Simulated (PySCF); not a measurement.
**AlH2BrO2 (SMILES [OH][Al]([OH])[Br]) at 3 levels**

Aim: a comparison of 3 runs (HF/STO-3G, HF/3-21G, B3LYP/6-31G*) of AlH2BrO2. 

Program for the calculation: PySCF 2.14.0.

**1. Starting point**

AlH2BrO2: 6 atoms, total charge 0, spin state singlet. As SMILES, `[OH][Al]([OH])[Br]`. The O3–H6 distance was set to 1.433 Å, away from the relaxed value. At this shape the atoms don't form one bonded unit as the SMILES string has it.

Bond lengths: O1–Al2 1.680 Å, Al2–O3 1.680 Å, Al2–Br4 2.252 Å, O1–H5 0.956 Å. Angles: O1–Al2–O3 118.2°, O1–Al2–Br4 120.9°, O3–Al2–Br4 120.9°, Al2–O1–H5 122.6°. A long bond or contact: O3–H6 1.433 Å.

**2. The energy at HF/STO-3G (run 1)**

Contents of run.py:

```python
from pyscf import gto

mol = gto.M(
    atom=[
    ('O', (-0.122452, 1.826920, -1.073562)),
    ('Al', (-0.071952, 0.352320, -0.270262)),
    ('O', (1.067848, 0.151020, 0.947338)),
    ('Br', (-1.493052, -1.308580, -0.810662)),
    ('H', (-0.744352, 2.009820, -1.775562)),
    ('H', (1.194600, -1.066400, 1.693300)),
],
    verbose=3,
    basis='sto-3g',
    spin=0,
    max_memory=1860,
)

myscf = mol.RHF()
myscf.conv_tol = 1e-10
myscf.kernel()
if not myscf.converged:
    myscf = myscf.newton().run(myscf.mo_coeff, myscf.mo_occ)

energy = myscf.e_tot
print('E = %.10f Eh' % energy)
```

Started as:

```console
$ OMP_NUM_THREADS=1 python run.py
```

What it wrote:

```text
converged SCF energy = -2932.55518387916
E = -2932.5551838792 Eh
```

Run time: 0.72 s. Hardware: 1 thread of Arm Neoverse V2, shared host; peak memory 0.12 GiB.

**3. The energy at HF/3-21G (run 2)**

Contents of start.xyz:

```xyz
6
AlBrH2O2
O     -0.122452     1.826920    -1.073562
Al    -0.071952     0.352320    -0.270262
O      1.067848     0.151020     0.947338
Br    -1.493052    -1.308580    -0.810662
H     -0.744352     2.009820    -1.775562
H      1.194600    -1.066400     1.693300
```

Contents of run.py:

```python
from pyscf import gto

mol = gto.Mole()
mol.atom = 'start.xyz'
mol.spin = 0
mol.basis = '3-21g'
mol.max_memory = 1860
mol.verbose = 3
mol.build()

myscf = mol.RHF()
myscf.conv_tol = 1e-10
myscf.kernel()
if not myscf.converged:
    myscf = myscf.newton().run(myscf.mo_coeff, myscf.mo_occ)

e_tot = myscf.e_tot
print('E = %.10f Eh' % e_tot)
```

Started as:

```console
$ OMP_NUM_THREADS=1 python run.py
```

What it wrote:

```text
converged SCF energy = -2950.77603235955
E = -2950.7760323596 Eh
```

Wall time 0.78 s (1 thread of Arm Neoverse V2, shared host); peak memory 0.13 GiB.

**4. The energy at B3LYP/6-31G(d) (spherical functions) (run 3)**

Contents of run.py:

```python
from pyscf import gto, dft

mol = gto.M(
    atom=[
    ('O', (-0.122452, 1.826920, -1.073562)),
    ('Al', (-0.071952, 0.352320, -0.270262)),
    ('O', (1.067848, 0.151020, 0.947338)),
    ('Br', (-1.493052, -1.308580, -0.810662)),
    ('H', (-0.744352, 2.009820, -1.775562)),
    ('H', (1.194600, -1.066400, 1.693300)),
],
    verbose=4,
    spin=0,
    charge=0,
    max_memory=1860,
    basis='6-31g*',
)

mf = dft.RKS(mol, xc='b3lyp')
mf.grids.level = 5
mf.conv_tol = 1e-10
mf.kernel()
if not mf.converged:
    mf = mf.newton().run(mf.mo_coeff, mf.mo_occ)

energy = mf.e_tot
print(f'total energy: {energy:.8f} hartree')
```

Started as:

```console
$ OMP_NUM_THREADS=1 python run.py
```

What it wrote:

```text
PySCF version 2.14.0

[INPUT] num. atoms = 6
[INPUT] num. electrons = 66
[INPUT] charge = 0
[INPUT] spin (= nelec alpha-beta = 2S) = 0
[INPUT] symmetry False subgroup None
[INPUT] Mole.unit = angstrom
[INPUT] Symbol           X                Y                Z      unit          X                Y                Z       unit  Magmom
[INPUT]  1 O     -0.122452000000   1.826920000000  -1.073562000000 AA   -0.231400743405   3.452378451490  -2.028738157740 Bohr   0.0
[INPUT]  2 Al    -0.071952000000   0.352320000000  -0.270262000000 AA   -0.135969574115   0.665788308207  -0.510721161877 Bohr   0.0
[INPUT]  3 O      1.067848000000   0.151020000000   0.947338000000 AA    2.017940262665   0.285386439332   1.790209367393 Bohr   0.0
[INPUT]  4 Br    -1.493052000000  -1.308580000000  -0.810662000000 AA   -2.821459369734  -2.472857812083  -1.531929159592 Bohr   0.0
[INPUT]  5 H     -0.744352000000   2.009820000000  -1.775562000000 AA   -1.406621420272   3.798009359673  -3.355325897185 Bohr   0.0
[INPUT]  6 H      1.194600000000  -1.066400000000   1.693300000000 AA    2.257466828405  -2.015203939236   3.199873246726 Bohr   0.0

nuclear repulsion = 295.889770034123
number of shells = 36
number of NR pGTOs = 208
number of NR cGTOs = 82
basis = 6-31g*
ecp = {}

******** <class 'pyscf.dft.rks.RKS'> ********
method = RKS
initial guess = minao
damping factor = 0
level_shift factor = 0
DIIS = <class 'pyscf.scf.diis.CDIIS'>
diis_start_cycle = 1
diis_space = 8
diis_damp = 0
SCF conv_tol = 1e-10
SCF conv_tol_grad = None
SCF max_cycles = 50
direct_scf = True
direct_scf_tol = 1e-13
XC library pyscf.dft.libxc version 7.0.0
    S. Lehtola, C. Steigemann, M. J.T. Oliveira, and M. A.L. Marques.,  SoftwareX 7, 1–5 (2018)
XC functionals = b3lyp
    P. J. Stephens, F. J. Devlin, C. F. Chabalowski, and M. J. Frisch.,  J. Phys. Chem. 98, 11623 (1994)
radial grids:
    Treutler-Ahlrichs [JCP 102, 346 (1995); DOI:10.1063/1.469408] (M4) radial grids

becke partition: Becke, JCP 88, 2547 (1988); DOI:10.1063/1.454033
pruning grids: <function nwchem_prune>
grids dens level: 5
symmetrized grids: False
atomic radii adjust function: <function treutler_atomic_radii_adjust>
small_rho_cutoff = 0
Set gradient conv threshold to 1e-05
Initial guess from minao.
tot grids = 220824
init E= -2967.0816032774
  HOMO = -0.347095068845029  LUMO = -0.127428839627074  gap/eV = 5.97742
cycle= 1 E= -2967.72320382621  delta_E= -0.642  |g|=  1.2  |ddm|= 2.32
  HOMO = -0.0732500696609675  LUMO = 0.00747328325164265  gap/eV = 2.19659
cycle= 2 E= -2966.35014369868  delta_E= 1.37  |g|= 2.64  |ddm|= 2.97
  HOMO = -0.268694276712162  LUMO = -0.124107196910148  gap/eV = 3.93441
cycle= 3 E= -2968.00765859053  delta_E= -1.66  |g|= 0.339  |ddm|= 2.44
  HOMO = -0.298019913284892  LUMO = -0.0912672675028992  gap/eV = 5.62603
cycle= 4 E= -2968.02471449976  delta_E= -0.0171  |g|= 0.231  |ddm|= 0.433
  HOMO = -0.306578869077078  LUMO = -0.089795206322739  gap/eV = 5.89898
cycle= 5 E= -2968.03462511538  delta_E= -0.00991  |g|= 0.0349  |ddm|= 0.157
  HOMO = -0.299326233433669  LUMO = -0.0902458682592995  gap/eV = 5.68937
cycle= 6 E= -2968.03497179478  delta_E= -0.000347  |g|= 0.014  |ddm|= 0.0621
  HOMO = -0.299717765080839  LUMO = -0.0903444070247215  gap/eV = 5.69734
cycle= 7 E= -2968.03499975717  delta_E= -2.8e-05  |g|= 0.00303  |ddm|= 0.00939
  HOMO = -0.299817063042176  LUMO = -0.090515788912005  gap/eV = 5.69538
cycle= 8 E= -2968.035001905  delta_E= -2.15e-06  |g|= 0.000482  |ddm|= 0.00264
  HOMO = -0.299816669786249  LUMO = -0.0905320415893236  gap/eV = 5.69492
cycle= 9 E= -2968.03500197045  delta_E= -6.55e-08  |g|= 0.000136  |ddm|= 0.00064
  HOMO = -0.299819765087559  LUMO = -0.0905383044715702  gap/eV = 5.69484
cycle= 10 E= -2968.03500197518  delta_E= -4.73e-09  |g|= 1.06e-05  |ddm|= 0.000139
  HOMO = -0.299819579561158  LUMO = -0.0905351997584765  gap/eV = 5.69492
cycle= 11 E= -2968.03500197521  delta_E= -3.41e-11  |g|= 2.37e-06  |ddm|= 1.37e-05
  HOMO = -0.299819666777828  LUMO = -0.0905356822252861  gap/eV = 5.69491
Extra cycle  E= -2968.03500197523  delta_E= -1.27e-11  |g|= 2.64e-06  |ddm|= 4.15e-06
converged SCF energy = -2968.03500197523
total energy: -2968.03500198 hartree
```

Wall time 17 s (1 thread of Arm Neoverse V2, shared host); peak memory 0.43 GiB.

**5. Overview of the runs**

```csv
run,level,integration grid,energy (Eh),dipole moment (D),HOMO energy (eV),LUMO energy (eV),wall time
1,HF/STO-3G,–,-2932.555184,0.79,-8.04,7.57,0.72 s
2,HF/3-21G,–,-2950.776032,1.04,-11.45,2.12,0.78 s
3,B3LYP/6-31G* (spherical functions),5,-2968.035002,0.85,-8.16,-2.46,17 s
```

**6. What came out**

```
            quantity           value
 run 3: total energy  -2968.03500 Eh
run 3: dipole moment          0.85 D
  run 3: HOMO energy        -8.16 eV
  run 3: LUMO energy        -2.46 eV
run 3: HOMO–LUMO gap         5.69 eV
```

In words: The dipole moment runs from 0.79 D (HF/STO-3G) to 1.04 D (HF/3-21G). The HOMO–LUMO gap runs from 5.69 eV (B3LYP/6-31G*) to 15.62 eV (HF/STO-3G). The two ends differ in method and basis. In run 1 the basis is minimal, so dipoles, gaps and forces are rough. All runs together took 18 s, the longest 17 s.
